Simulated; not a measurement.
**C2H5BFN: Born-Oppenheimer dynamics**

What does C2H5BFN do in its first 50 fs with a Langevin thermostat, with the temperature set to 500 K?

Computed with an electronic-structure code, Gaussian basis. Level: BLYP/6-31G*.

### Step 1. The relaxed structure

An earlier PBE0-D4 in a triple-zeta def2 set relaxation fixed the geometry.

10 atoms, charge 0, spin multiplicity 1.

Atoms are counted from 1 here; the program's logs count them from 0.

Bond lengths: B1–C2 1.565 Å, B1–H6 1.195 Å, B1–H7 1.191 Å, C2–N3 1.273 Å, C2–C4 1.501 Å, N3–H8 1.025 Å, C4–F5 1.383 Å, C4–H9 1.096 Å, C4–H10 1.094 Å. Angles: C2–B1–H6 119.0°, C2–B1–H7 120.3°, H6–B1–H7 120.7°, B1–C2–N3 115.1°, B1–C2–C4 120.1°, N3–C2–C4 124.4°, C2–N3–H8 112.2°, C2–C4–F5 109.7°, C2–C4–H9 110.1°, C2–C4–H10 111.3°, F5–C4–H9 107.8°, F5–C4–H10 108.5°, H9–C4–H10 109.3°.

Coordinates:

```xyz
10

B    -0.3687    0.1831    1.5260
C     0.3864   -0.0461    0.1739
N     1.5862   -0.4566    0.2879
C    -0.3537    0.0589   -1.1280
F    -1.3878    0.9691   -1.0046
H    -1.3714   -0.4315    1.7403
H     0.0842    0.9138    2.3500
H     1.9923   -0.7228   -0.6149
H    -0.7904   -0.9108   -1.3924
H     0.3060    0.3916   -1.9353
```

### Step 2. The run

in.yaml reads:

```yaml
crystal:
  periodic: [false, false, false]
  atoms:
    - {symbol: B, position_ang: [-0.368681, 0.183117, 1.525960]}
    - {symbol: C, position_ang: [0.386362, -0.046084, 0.173932]}
    - {symbol: N, position_ang: [1.586161, -0.456551, 0.287914]}
    - {symbol: C, position_ang: [-0.353736, 0.058912, -1.128001]}
    - {symbol: F, position_ang: [-1.387774, 0.969121, -1.004588]}
    - {symbol: H, position_ang: [-1.371425, -0.431478, 1.740313]}
    - {symbol: H, position_ang: [0.084239, 0.913770, 2.350037]}
    - {symbol: H, position_ang: [1.992280, -0.722818, -0.614919]}
    - {symbol: H, position_ang: [-0.790369, -0.910839, -1.392423]}
    - {symbol: H, position_ang: [0.306044, 0.391550, -1.935324]}
basis:
  gaussian: {orbitals: "6-31G*"}
hamiltonian: {xc: {name: BLYP}}
md: {timestep: 1 fs, n_steps: 50, ensemble: nvt_langevin, temperature: 500, initial_velocities: maxwell_boltzmann, friction: 0.01, seed: 570}
```

The run is started by

```bash
dft run in.yaml --threads 2 --pin off --events-out ev --progress --plain --max-ram 4352MiB
```

Standard output:

```text
Functional definition: BLYP
  name "BLYP"
  cite "Becke, Phys. Rev. A 38, 3098 (1988) doi:10.1103/PhysRevA.38.3098"
  cite "Lee, Yang & Parr, Phys. Rev. B 37, 785 (1988) doi:10.1103/PhysRevB.37.785"
  parameter beta = 0.0042
  parameter a = 0.04918
  parameter b = 0.132
  parameter c = 0.2533
  parameter d = 0.349
  exchange = b88_x(beta = beta)
  correlation = lyp_c(a = a, b = b, c = c, d = d)
999 factors; their error is unknown
mean field evaluation 1: about -7027.7902 eV, gradient 5.5e1 eV
mean field evaluation 2: about -6977.7640 eV, gradient 1.2e2 eV
mean field evaluation 4: about -7034.2843 eV, gradient 1.0e1 eV
mean field evaluation 8: about -7034.5678 eV, gradient 1.2e-1 eV
mean field evaluation 16: about -7034.4878 eV, gradient 3.2e-3 eV
mean field -7034.48783086 eV, -258.5126596371 hartree, gradient 2.7e-5 eV, S^2 0.000000; 0 other end points of the search recorded, 0 dependent functions left out
the calculation of the forces begins
reference -7034.48810403 eV, -258.5126696756 hartree; 19, 19 occupied and 66, 66 virtual orbitals, 999 factors
md step     0: t =     0.00 fs  T =   450.0 K  F+E_penalty+E_count = -7034.48783086 eV  E_kin = 0.581670 eV  (30 SCF iters)
these checks for a lower state are left out or cut short: starts, cluster_reference, orbital_swaps, neighbouring_geometries, increment
999 factors; their error is unknown
mean field -7034.44164902 eV, -258.5109624859 hartree, gradient 1.3e-5 eV, S^2 0.000000; 0 other end points of the search recorded, 0 dependent functions left out
the calculation of the forces begins
reference -7034.44192255 eV, -258.5109725376 hartree; 19, 19 occupied and 66, 66 virtual orbitals, 999 factors
md step     1: t =     1.00 fs  T =   415.3 K  F+E_penalty+E_count = -7034.44164902 eV  E_kin = 0.536804 eV  (32 SCF iters)
these checks for a lower state are left out or cut short: starts, cluster_reference, orbital_swaps, neighbouring_geometries, increment
999 factors; their error is unknown
mean field evaluation 32: about -7034.3734 eV, gradient 2.9e-3 eV
mean field -7034.37344308 eV, -258.5084559637 hartree, gradient 1.2e-5 eV, S^2 0.000000; 0 other end points of the search recorded, 0 dependent functions left out
the calculation of the forces begins
reference -7034.37371729 eV, -258.5084660405 hartree; 19, 19 occupied and 66, 66 virtual orbitals, 999 factors
md step     2: t =     2.00 fs  T =   346.4 K  F+E_penalty+E_count = -7034.37344308 eV  E_kin = 0.447778 eV  (32 SCF iters)
[... from here on, the SCF cycles and remarks between the steps are left out ...]
md step     3: t =     3.00 fs  T =   256.4 K  F+E_penalty+E_count = -7034.30887510 eV  E_kin = 0.331468 eV  (31 SCF iters)
md step     4: t =     4.00 fs  T =   236.0 K  F+E_penalty+E_count = -7034.25519860 eV  E_kin = 0.305023 eV  (32 SCF iters)
md step     5: t =     5.00 fs  T =   215.3 K  F+E_penalty+E_count = -7034.20695154 eV  E_kin = 0.278333 eV  (32 SCF iters)
md step     6: t =     6.00 fs  T =   180.1 K  F+E_penalty+E_count = -7034.17265453 eV  E_kin = 0.232833 eV  (33 SCF iters)
md step     7: t =     7.00 fs  T =   169.8 K  F+E_penalty+E_count = -7034.16700796 eV  E_kin = 0.219452 eV  (33 SCF iters)
md step     8: t =     8.00 fs  T =   183.6 K  F+E_penalty+E_count = -7034.18833221 eV  E_kin = 0.237277 eV  (33 SCF iters)
md step     9: t =     9.00 fs  T =   227.4 K  F+E_penalty+E_count = -7034.21931177 eV  E_kin = 0.293895 eV  (33 SCF iters)
md step    10: t =    10.00 fs  T =   256.8 K  F+E_penalty+E_count = -7034.24230614 eV  E_kin = 0.331978 eV  (33 SCF iters)
md step    11: t =    11.00 fs  T =   264.5 K  F+E_penalty+E_count = -7034.26040223 eV  E_kin = 0.341875 eV  (33 SCF iters)
md step    12: t =    12.00 fs  T =   305.3 K  F+E_penalty+E_count = -7034.28802317 eV  E_kin = 0.394673 eV  (33 SCF iters)
md step    13: t =    13.00 fs  T =   325.3 K  F+E_penalty+E_count = -7034.32411074 eV  E_kin = 0.420458 eV  (32 SCF iters)
md step    14: t =    14.00 fs  T =   384.8 K  F+E_penalty+E_count = -7034.35582910 eV  E_kin = 0.497443 eV  (32 SCF iters)
md step    15: t =    15.00 fs  T =   391.4 K  F+E_penalty+E_count = -7034.36907852 eV  E_kin = 0.505909 eV  (33 SCF iters)
md step    16: t =    16.00 fs  T =   405.2 K  F+E_penalty+E_count = -7034.36227728 eV  E_kin = 0.523738 eV  (33 SCF iters)
md step    17: t =    17.00 fs  T =   358.5 K  F+E_penalty+E_count = -7034.35263920 eV  E_kin = 0.463425 eV  (32 SCF iters)
md step    18: t =    18.00 fs  T =   314.7 K  F+E_penalty+E_count = -7034.34680553 eV  E_kin = 0.406788 eV  (52 SCF iters)
md step    19: t =    19.00 fs  T =   332.7 K  F+E_penalty+E_count = -7034.34011835 eV  E_kin = 0.430050 eV  (33 SCF iters)
md step    20: t =    20.00 fs  T =   324.9 K  F+E_penalty+E_count = -7034.32449205 eV  E_kin = 0.419924 eV  (33 SCF iters)
md step    21: t =    21.00 fs  T =   356.9 K  F+E_penalty+E_count = -7034.29077062 eV  E_kin = 0.461298 eV  (33 SCF iters)
md step    22: t =    22.00 fs  T =   335.4 K  F+E_penalty+E_count = -7034.24065969 eV  E_kin = 0.433509 eV  (32 SCF iters)
md step    23: t =    23.00 fs  T =   299.6 K  F+E_penalty+E_count = -7034.18742626 eV  E_kin = 0.387286 eV  (32 SCF iters)
md step    24: t =    24.00 fs  T =   293.5 K  F+E_penalty+E_count = -7034.13258867 eV  E_kin = 0.379436 eV  (33 SCF iters)
md step    25: t =    25.00 fs  T =   250.8 K  F+E_penalty+E_count = -7034.07688242 eV  E_kin = 0.324145 eV  (32 SCF iters)
md step    26: t =    26.00 fs  T =   229.6 K  F+E_penalty+E_count = -7034.04862981 eV  E_kin = 0.296816 eV  (33 SCF iters)
md step    27: t =    27.00 fs  T =   255.4 K  F+E_penalty+E_count = -7034.06763985 eV  E_kin = 0.330130 eV  (33 SCF iters)
md step    28: t =    28.00 fs  T =   299.6 K  F+E_penalty+E_count = -7034.13397971 eV  E_kin = 0.387267 eV  (33 SCF iters)
md step    29: t =    29.00 fs  T =   316.8 K  F+E_penalty+E_count = -7034.20638610 eV  E_kin = 0.409448 eV  (33 SCF iters)
md step    30: t =    30.00 fs  T =   327.3 K  F+E_penalty+E_count = -7034.24890091 eV  E_kin = 0.423063 eV  (33 SCF iters)
md step    31: t =    31.00 fs  T =   324.7 K  F+E_penalty+E_count = -7034.27070850 eV  E_kin = 0.419705 eV  (33 SCF iters)
md step    32: t =    32.00 fs  T =   324.0 K  F+E_penalty+E_count = -7034.28145053 eV  E_kin = 0.418810 eV  (33 SCF iters)
md step    33: t =    33.00 fs  T =   343.0 K  F+E_penalty+E_count = -7034.28314071 eV  E_kin = 0.443328 eV  (33 SCF iters)
md step    34: t =    34.00 fs  T =   350.8 K  F+E_penalty+E_count = -7034.27102024 eV  E_kin = 0.453385 eV  (33 SCF iters)
md step    35: t =    35.00 fs  T =   314.7 K  F+E_penalty+E_count = -7034.26119054 eV  E_kin = 0.406797 eV  (33 SCF iters)
md step    36: t =    36.00 fs  T =   320.6 K  F+E_penalty+E_count = -7034.25737039 eV  E_kin = 0.414376 eV  (33 SCF iters)
md step    37: t =    37.00 fs  T =   300.6 K  F+E_penalty+E_count = -7034.25249655 eV  E_kin = 0.388523 eV  (33 SCF iters)
md step    38: t =    38.00 fs  T =   302.8 K  F+E_penalty+E_count = -7034.23990381 eV  E_kin = 0.391374 eV  (33 SCF iters)
md step    39: t =    39.00 fs  T =   347.5 K  F+E_penalty+E_count = -7034.23177982 eV  E_kin = 0.449203 eV  (33 SCF iters)
md step    40: t =    40.00 fs  T =   347.4 K  F+E_penalty+E_count = -7034.23409157 eV  E_kin = 0.449075 eV  (33 SCF iters)
md step    41: t =    41.00 fs  T =   361.3 K  F+E_penalty+E_count = -7034.24021704 eV  E_kin = 0.467076 eV  (33 SCF iters)
md step    42: t =    42.00 fs  T =   377.4 K  F+E_penalty+E_count = -7034.25150535 eV  E_kin = 0.487882 eV  (33 SCF iters)
md step    43: t =    43.00 fs  T =   379.8 K  F+E_penalty+E_count = -7034.26176159 eV  E_kin = 0.490873 eV  (33 SCF iters)
md step    44: t =    44.00 fs  T =   380.7 K  F+E_penalty+E_count = -7034.24515308 eV  E_kin = 0.492076 eV  (33 SCF iters)
md step    45: t =    45.00 fs  T =   346.3 K  F+E_penalty+E_count = -7034.20133241 eV  E_kin = 0.447628 eV  (33 SCF iters)
md step    46: t =    46.00 fs  T =   313.3 K  F+E_penalty+E_count = -7034.16844693 eV  E_kin = 0.405007 eV  (33 SCF iters)
md step    47: t =    47.00 fs  T =   343.5 K  F+E_penalty+E_count = -7034.18232637 eV  E_kin = 0.444016 eV  (33 SCF iters)
md step    48: t =    48.00 fs  T =   423.4 K  F+E_penalty+E_count = -7034.23733666 eV  E_kin = 0.547246 eV  (33 SCF iters)
md step    49: t =    49.00 fs  T =   531.7 K  F+E_penalty+E_count = -7034.29889351 eV  E_kin = 0.687318 eV  (31 SCF iters)
these checks for a lower state are left out or cut short: starts, cluster_reference, orbital_swaps, neighbouring_geometries, increment
999 factors; their error is unknown
mean field -7034.33027221 eV, -258.5068694634 hartree, gradient 1.4e-5 eV, S^2 0.000000; 0 other end points of the search recorded, 0 dependent functions left out
the calculation of the forces begins
reference -7034.33054840 eV, -258.5068796133 hartree; 19, 19 occupied and 66, 66 virtual orbitals, 999 factors
999 factors; their error is unknown
mean field evaluation 416: about -7034.3303 eV, gradient 4.8e-2 eV
mean field -7034.33027221 eV, -258.5068694634 hartree, gradient 1.3e-5 eV, S^2 0.000000; 1 other end points of the search recorded, 0 dependent functions left out
the calculation of the forces begins
reference -7034.33054840 eV, -258.5068796133 hartree; 19, 19 occupied and 66, 66 virtual orbitals, 999 factors
md step    50: t =    50.00 fs  T =   567.0 K  F+E_penalty+E_count = -7034.33027221 eV  E_kin = 0.732967 eV  (51 SCF iters)
Total energy: -7034.33054840 eV, -258.5068796133 hartree
Atom 0 at    -0.322547     0.558041     1.491806 Å, force     1.012013     0.183946     0.222994 eV/Å
Atom 1 at     0.413887    -0.104670     0.237720 Å, force    -1.244076     1.458068     0.948420 eV/Å
Atom 2 at     1.602754    -0.536604     0.394816 Å, force     0.840401    -0.193996     0.631684 eV/Å
Atom 3 at    -0.456591    -0.244826    -0.948310 Å, force    -0.388464    -0.142508    -2.763249 eV/Å
Atom 4 at    -1.419578     0.838441    -1.106362 Å, force     0.679684    -0.940538     0.872411 eV/Å
Atom 5 at    -1.205199    -0.047116     2.010541 Å, force    -0.375503    -0.011342     0.017537 eV/Å
Atom 6 at     0.125619     1.562199     2.018953 Å, force    -0.287208    -0.299253    -0.277756 eV/Å
Atom 7 at     1.932389    -1.035170    -0.436620 Å, force     0.301346    -0.310159    -0.586606 eV/Å
Atom 8 at    -0.979586    -1.224199    -0.852863 Å, force    -0.344065     0.370651    -0.115578 eV/Å
Atom 9 at     0.084725    -0.258123    -1.955616 Å, force    -0.194127    -0.114868     1.050143 eV/Å
Dipole moment:    -0.063645    -0.281022    -0.293590 e Å
```

Wall time 72 s (2 threads of Arm Neoverse V1, shared host); peak memory 0.43 GiB.

### Step 3. Frames and traces

One row in 4; energies are counted from the first frame:

| time (fs) | T (K) | potential (meV) | C2–C4 (Å) |
| --- | --- | --- | --- |
| 0.0 | 450 | 0.0 | 1.501 |
| 4.0 | 236 | 232.6 | 1.468 |
| 8.0 | 184 | 299.5 | 1.449 |
| 12.0 | 305 | 199.8 | 1.467 |
| 16.0 | 405 | 125.6 | 1.515 |
| 20.0 | 325 | 163.3 | 1.572 |
| 24.0 | 294 | 355.2 | 1.629 |
| 28.0 | 300 | 353.9 | 1.645 |
| 32.0 | 324 | 206.4 | 1.613 |
| 36.0 | 321 | 230.5 | 1.574 |
| 40.0 | 347 | 253.7 | 1.532 |
| 44.0 | 381 | 242.7 | 1.505 |
| 48.0 | 423 | 250.5 | 1.484 |

Positions (Å) and forces (eV/Å) at 50.0 fs:

```xyz
10

B    -0.323    0.558    1.492    1.012    0.184    0.223
C     0.414   -0.105    0.238   -1.244    1.458    0.948
N     1.603   -0.537    0.395    0.840   -0.194    0.632
C    -0.457   -0.245   -0.948   -0.388   -0.143   -2.763
F    -1.420    0.838   -1.106    0.680   -0.941    0.872
H    -1.205   -0.047    2.011   -0.376   -0.011    0.018
H     0.126    1.562    2.019   -0.287   -0.299   -0.278
H     1.932   -1.035   -0.437    0.301   -0.310   -0.587
H    -0.980   -1.224   -0.853   -0.344    0.371   -0.116
H     0.085   -0.258   -1.956   -0.194   -0.115    1.050
```

### Step 4. Results

| quantity | value |
| --- | --- |
| length | 50 steps of 1.0 fs |
| temperature, first and last frame | 450, 567 K |
| temperature, second half | mean 345 K, from 230 to 567 K |
| swing of the potential | 439 meV |
| range of C2–C4 | 1.449 to 1.646 Å |

The temperature starts at 450 K and ranges from 170 to 567 K; in so small a system it swings widely. C2–C4 swings most, by 0.20 Å; no bond breaks. A run of 50 fs gives no averages.
